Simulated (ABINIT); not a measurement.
# IrRu (P-6m2) in ABINIT: reference runs, part 2 of 2

ABINIT 10.8.3 (patched build). The steps go on from the part before.

### Step 3. Single point, PBE

run.py

```python
import json, os
import numpy as np
from ase.units import GPa
from ase.calculators.abinit import Abinit, AbinitProfile
from ase import Atoms

atoms = Atoms(['Ir', 'Ru'],
              cell=[[2.724911084, 0.0, 0.0], [-1.362455542, 2.3598422218, 0.0], [0.0, 0.0, 4.3306976446]],
              scaled_positions=[[0.0, 0.0, 0.5], [0.6666666667, 0.3333333333, 0.0]],
              pbc=True)

profile = AbinitProfile(command='abinit', pp_paths=[os.path.abspath('pseudos')])
params = dict(
    pps='pawxml', xc='PBE',
    ecut=435.3822,
    pawecutdg=870.7644,
    pawxcdev=0,
    kptopt=1,
    ngkpt=[11, 11, 6],
    nshiftk=1,
    shiftk=[0.0, 0.0, 0.0],
    ixc=11,
    nband=20,
    occopt=3,
    tsmear=0.05,
    nstep=100,
    tolvrs=1e-09,
    prtwf=0,
    prtden=0,
)

atoms.calc = Abinit(profile=profile, directory='run', **params)
energy = atoms.get_potential_energy()
forces = atoms.get_forces()
stress = atoms.get_stress()
print(f'energy {energy:.6f} eV')
print('forces (eV/A)')
print(np.round(forces, 5))
print('stress (GPa, Voigt, tension positive)', np.round(stress / GPa, 4))
json.dump(dict(energy=energy, forces=forces.tolist(), stress=stress.tolist(), cell=atoms.cell.tolist(), frac=atoms.get_scaled_positions(wrap=False).tolist()), open('results.json', 'w'))
```

Potentials or basis: JTH PAW PBE v2.0.

Run with:

```bash
python run.py
```

Output:

```text
energy -4700.600102 eV
forces (eV/A)
[[-0. -0. -0.]
 [-0. -0. -0.]]
stress (GPa, Voigt, tension positive) [-5.3266 -5.3266 -4.0734  0.      0.      0.    ]
```

abinit.in:

```text
ecut 435.3822 eV
ixc 11
kptopt 1
natom 2
nband 20
ngkpt
11 11 6
nshiftk 1
nsppol 1
nstep 100
occopt 3
pawecutdg 870.7644 eV
pawxcdev 0
prtden 0
prtwf 0
shiftk
0.0 0.0 0.0
tolvrs 1e-09
tsmear 0.05 eV
#Definition of the unit cell
acell
1.00000000000000 1.00000000000000 1.00000000000000 Angstrom
rprim
2.72491108400000 0.00000000000000 0.00000000000000
-1.36245554200000 2.35984222180000 0.00000000000000
0.00000000000000 0.00000000000000 4.33069764460000
chkprim 0 # Allow non-primitive cells
#Definition of the atom types
ntypat 2
znucl 44 77
#Enumerate different atomic species
typat
 2 1
pseudos "./pseudos/Ru.GGA_PBE-JTH.xml,
./pseudos/Ir.GGA_PBE-JTH.xml"
#Definition of the atoms
xcart
0.00000000000000 0.00000000000000 4.09191624105053
2.57466783326618 1.48648516631419 0.00000000000000
chkexit 1 # abinit.exit file in the running directory terminates after the current SCF
```

abinit.abo:

```text
.Version 10.8.3 of ABINIT
 Symmetries : space group P-6 m 2 (#187); Bravais hP (primitive hexag.)
================================================================================
 Values of the parameters that define the memory need of the present run
     intxc =       0    ionmov =       0      iscf =      17    lmnmax =      18
     lnmax =       6     mgfft =      30  mpssoang =       3    mqgrid =    3001
     natom =       2  nloc_mem =       2    nspden =       1   nspinor =       1
    nsppol =       1      nsym =      12    n1xccc =       1    ntypat =       2
    occopt =       3   xclevel =       2
       mpw =         586          nfft =       12000          nkpt =          64
 PAW method is used; the additional fine FFT grid is defined by:
   mgfftf=        45    nfftf =     40500
================================================================================
================================================================================

--------------------------------------------------------------------------------
------------- Echo of variables that govern the present computation ------------
--------------------------------------------------------------------------------
 -outvars: echo values of preprocessed input variables --------
            acell      1.8897261259E+00  1.8897261259E+00  1.8897261259E+00 Bohr
              amu      1.01070000E+02  1.92220000E+02
          chkexit           1
          chkprim           0
             ecut      1.60000007E+01 Hartree
                       outvar_i_n : Printing only first  50 k-points.
              ixc          11
                       outvar_i_n : Printing only first  50 k-points.
         kptrlatt       11    0    0      0   11    0      0    0    6
          kptrlen      4.91029949E+01
            natom           2
            nband          20
            ngfft          20      20      30
          ngfftdg          30      30      45
             nkpt          64
            nstep         100
             nsym          12
           ntypat           2
                       prtocc : prtvol=0, do not print more k-points.
           occopt           3
        pawecutdg      3.20000015E+01 Hartree
         pawxcdev           0
           prtden           0
            prtwf           0
            rprim      2.7249110840E+00  0.0000000000E+00  0.0000000000E+00
                      -1.3624555420E+00  2.3598422218E+00  0.0000000000E+00
                       0.0000000000E+00  0.0000000000E+00  4.3306976446E+00
          spgroup         187
           tolvrs      1.00000000E-09
           tsmear      1.83746611E-03 Hartree
            typat      2  1
           useylm           1
                       outvars : Printing only first  50 k-points.
           xangst      0.0000000000E+00  0.0000000000E+00  2.1653488222E+00
                       1.3624555420E+00  7.8661407393E-01 -8.1190250268E-11
            xcart      0.0000000000E+00  0.0000000000E+00  4.0919162411E+00
                       2.5746678331E+00  1.4864851665E+00 -1.5342733710E-10
             xred      0.0000000000E+00  0.0000000000E+00  4.9999999998E-01
                       6.6666666667E-01  3.3333333333E-01 -1.8747614572E-11
            znucl       44.00000   77.00000

[... 140 lines left out ...]
    2     -0.00000000000000    -0.00000000000000    -0.00000000000000
 frms,max,avg= 0.0000000E+00 0.0000000E+00   0.000E+00  0.000E+00  0.000E+00 h/b

 cartesian forces (eV/Angstrom) at end:
    1     -0.00000000000000    -0.00000000000000    -0.00000000000000
    2     -0.00000000000000    -0.00000000000000    -0.00000000000000
 frms,max,avg= 0.0000000E+00 0.0000000E+00   0.000E+00  0.000E+00  0.000E+00 e/A
 length scales=  1.889726125908  1.889726125908  1.889726125908 bohr
              =  1.000000000000  1.000000000000  1.000000000000 angstroms
 Fermi (or HOMO) energy (hartree) =   0.54838   Average Vxc (hartree)=  -0.48608
 Eigenvalues (hartree) for nkpt=  64  k points:
 kpt#   1, nband= 20, wtk=  0.00138, kpt=  0.0000  0.0000  0.0000 (reduced coord)
  -2.14527   -1.28617   -1.27287   -1.27287   -1.04423   -1.02748   -1.02748    0.17790
   0.28754    0.41604    0.41604    0.43226    0.46061    0.46061    0.47108    0.47108
   0.55529    0.57111    0.57111    0.73565
      occupation numbers for kpt#   1
   2.00000    2.00000    2.00000    2.00000    2.00000    2.00000    2.00000    2.00000
   2.00000    2.00000    2.00000    2.00000    2.00000    2.00000    2.00000    2.00000
   0.04550    0.00001    0.00001    0.00000
 prteigrs : prtvol=0 or 1, do not print more k-points.

--- !EnergyTerms
iteration_state     : {dtset: 1, }
comment             : Components of total free energy in Hartree
kinetic             :  2.11081141157001E+01
hartree             :  2.22755309910772E+01
xc                  : -7.51985717235331E+00
Ewald energy        : -1.52673986678595E+02
psp_core            :  1.10878412361880E+01
local_psp           : -8.09971793325601E+01
PAW spherical_terms :  1.39760915162191E+01
internal            : -1.72743445324324E+02
'-kT*entropy'       : -4.22242794841695E-04
total_energy        : -1.72743867567119E+02
total_energy_eV     : -4.70060010199347E+03
...

--- !EnergyTermsDC
iteration_state     : {dtset: 1, }
comment             : '"Double-counting" decomposition of free energy'
band_energy         : -1.13334393985045E+01
Ewald energy        : -1.52673986678595E+02
psp_core            :  1.10878412361880E+01
xc_dc               : -2.02724365227158E+01
PAW spherical_terms :  4.48576149180353E-01
internal            : -1.72743445214447E+02
'-kT*entropy'       : -4.22242794841695E-04
total_energy_dc     : -1.72743867457242E+02
total_energy_dc_eV  : -4.70060009900356E+03
...

--- !EnergyTermsWithPAWCore
iteration_state     : {dtset: 1, }
comment             : 'Components of total free energy, including PAW core contributions'
Total energy        : -2.23589832514734E+04
Total energy DC     : -2.23589832513636E+04
Total energy (eV)   : -6.08418929323264E+05
Total energy DC (eV): -6.08418929320274E+05
...

 Cartesian components of stress tensor (hartree/bohr^3)
  sigma(1 1)= -1.81046508E-04  sigma(3 2)=  0.00000000E+00
  sigma(2 2)= -1.81046508E-04  sigma(3 1)=  0.00000000E+00
  sigma(3 3)= -1.38453435E-04  sigma(2 1)=  0.00000000E+00

-Cartesian components of stress tensor (GPa)         [Pressure=  4.9089E+00 GPa]
- sigma(1 1)= -5.32657216E+00  sigma(3 2)=  0.00000000E+00
- sigma(2 2)= -5.32657216E+00  sigma(3 1)=  0.00000000E+00
- sigma(3 3)= -4.07344069E+00  sigma(2 1)=  0.00000000E+00

== END DATASET(S) ==============================================================
================================================================================

 -outvars: echo values of variables after computation  --------
            acell      1.8897261259E+00  1.8897261259E+00  1.8897261259E+00 Bohr
           etotal     -1.7274386746E+02
            fcart     -0.0000000000E+00 -0.0000000000E+00 -0.0000000000E+00
                      -0.0000000000E+00 -0.0000000000E+00 -0.0000000000E+00
            rprim      2.7249110840E+00  0.0000000000E+00  0.0000000000E+00
                      -1.3624555420E+00  2.3598422218E+00  0.0000000000E+00
                       0.0000000000E+00  0.0000000000E+00  4.3306976446E+00
           strten     -1.8104650780E-04 -1.8104650791E-04 -1.3845343506E-04
                       0.0000000000E+00  0.0000000000E+00  0.0000000000E+00
           xangst      0.0000000000E+00  0.0000000000E+00  2.1653488222E+00
                       1.3624555420E+00  7.8661407393E-01 -8.1190250268E-11
             xred      0.0000000000E+00  0.0000000000E+00  4.9999999998E-01
                       6.6666666667E-01  3.3333333333E-01 -1.8747614572E-11
 Calculation completed.
```

What came out:

| Item | Value |
| --- | --- |
| Free energy | -4700.6001 eV |
| Pressure | 4.9 GPa |
| Band gap on the k mesh | none (metal or under the smearing width) |
| Valence electrons inside the program's atomic spheres | Ir 13.62; Ru 13.70 |

Stress tensor (GPa, compression positive):
```
5.33 0.00 0.00
0.00 5.33 0.00
0.00 0.00 4.07
```

Levels at points of the mesh, in eV from the Fermi level:
```csv
k point,band 13,band 14,band 15,band 16,band 17,band 18
"(0.00, 0.00, 0.00)",-2.39,-2.39,-2.10,-2.10,0.19,0.62
"(0.00, 0.00, 0.50)",-3.35,-3.18,-3.18,-0.19,-0.19,0.06
```

The run has no spin-orbit coupling, so splittings on Ir are missing.

### Step 4. Single point, PBE (atoms moved at random, drawn with an rms of 0.05 Å)

run.abi

```
# Pseudopotentials
pp_dirpath "./"
pseudos "Ir.GGA_PBE-JTH.xml, Ru.GGA_PBE-JTH.xml"

# Structure
acell 3*1.0 Angstrom
rprim
     2.7249110840     0.0000000000     0.0000000000
    -1.3624555420     2.3598422218     0.0000000000
     0.0000000000     0.0000000000     4.3306976446
ntypat 2
znucl 77 44
natom 2
typat 1 2
xred
     0.0021400000    -0.0009610000     0.4928450000
     0.6462990000     0.3141560000    -0.0057200000
chkprim 0
chksymtnons 0
tolsym 1.0e-6

# Plane-wave basis
ecut 435.382180 eV
pawecutdg 32.0
pawxcdev 0

# k points
kptopt 1
ngkpt 11 11 6
nshiftk 1
shiftk 0.0 0.0 0.0

# Exchange and correlation
ixc 11

# Bands and occupations
nband 20
occopt 3
tsmear 0.00183747

# SCF cycle
nstep 100
tolvrs 1.0e-9

# Output
iomode 3
prtwf 0
prtden 0
prteig 0
prtebands 0
```

Potentials or basis: JTH PAW PBE v2.0.

Run with:

```bash
abinit run.abi > log 2>&1
```

run.abo:

```text
.Version 10.8.3 of ABINIT
 Symmetries : space group P1 (#  1); Bravais aP (primitive triclinic)
================================================================================
 Values of the parameters that define the memory need of the present run
     intxc =       0    ionmov =       0      iscf =      17    lmnmax =      18
     lnmax =       6     mgfft =      30  mpssoang =       3    mqgrid =    3001
     natom =       2  nloc_mem =       2    nspden =       1   nspinor =       1
    nsppol =       1      nsym =       1    n1xccc =       1    ntypat =       2
    occopt =       3   xclevel =       2
       mpw =         586          nfft =       12000          nkpt =         364
 PAW method is used; the additional fine FFT grid is defined by:
   mgfftf=        45    nfftf =     40500
================================================================================
================================================================================

--------------------------------------------------------------------------------
[... 255 lines left out ...]
- sigma(2 2)= -4.79102649E+00  sigma(3 1)=  2.99809124E-02
- sigma(3 3)= -4.41046044E+00  sigma(2 1)= -4.95223367E-01

== END DATASET(S) ==============================================================
================================================================================

 -outvars: echo values of variables after computation  --------
            acell      1.8897261259E+00  1.8897261259E+00  1.8897261259E+00 Bohr
           etotal     -1.7274342244E+02
            fcart     -4.8295884281E-03 -5.9836586002E-03  1.6970697674E-03
                       4.8295884281E-03  5.9836586002E-03 -1.6970697674E-03
            rprim      2.7249110840E+00  0.0000000000E+00  0.0000000000E+00
                      -1.3624555420E+00  2.3598422218E+00  0.0000000000E+00
                       0.0000000000E+00  0.0000000000E+00  4.3306976446E+00
           strten     -1.9893643070E-04 -1.6284368055E-04 -1.4990850327E-04
                       2.4094785148E-06  1.0190305015E-06 -1.6832300103E-05
           xangst      7.1406294956E-03 -2.2678083751E-03  2.1343626807E+00
                       1.3330837254E+00  7.4135859303E-01 -2.4771590527E-02
             xred      2.1400000000E-03 -9.6100000000E-04  4.9284500000E-01
                       6.4629900000E-01  3.1415600000E-01 -5.7200000000E-03
 Calculation completed.
```

What came out:

| Item | Value |
| --- | --- |
| Free energy | -4700.5880 eV |
| Pressure | 5.0 GPa |
| Largest force | 0.405 eV/Å |
| Band gap on the k mesh | none (metal or under the smearing width) |
| Valence electrons inside the program's atomic spheres | Ir 13.62; Ru 13.71 |

Forces in eV/Å, atoms in the order of the input:
```
Ir  -0.248 -0.308  0.087
Ru   0.248  0.308 -0.087
```

Levels at points of the mesh, in eV from the Fermi level:
| k point | band 11 | band 12 | band 13 | band 14 | band 15 | band 16 | band 17 | band 18 | band 19 | band 20 |
| --- | --- | --- | --- | --- | --- | --- | --- | --- | --- | --- |
| (0.00, 0.00, 0.00) | -3.59 | -3.17 | -2.42 | -2.34 | -2.26 | -1.92 | 0.19 | 0.43 | 0.81 | 5.10 |
| (0.00, 0.00, 0.50) | -3.90 | -3.84 | -3.36 | -3.20 | -3.13 | -0.26 | -0.12 | 0.00 | 0.12 | 5.09 |

Spin-orbit coupling is left out, which matters for the levels of Ir.
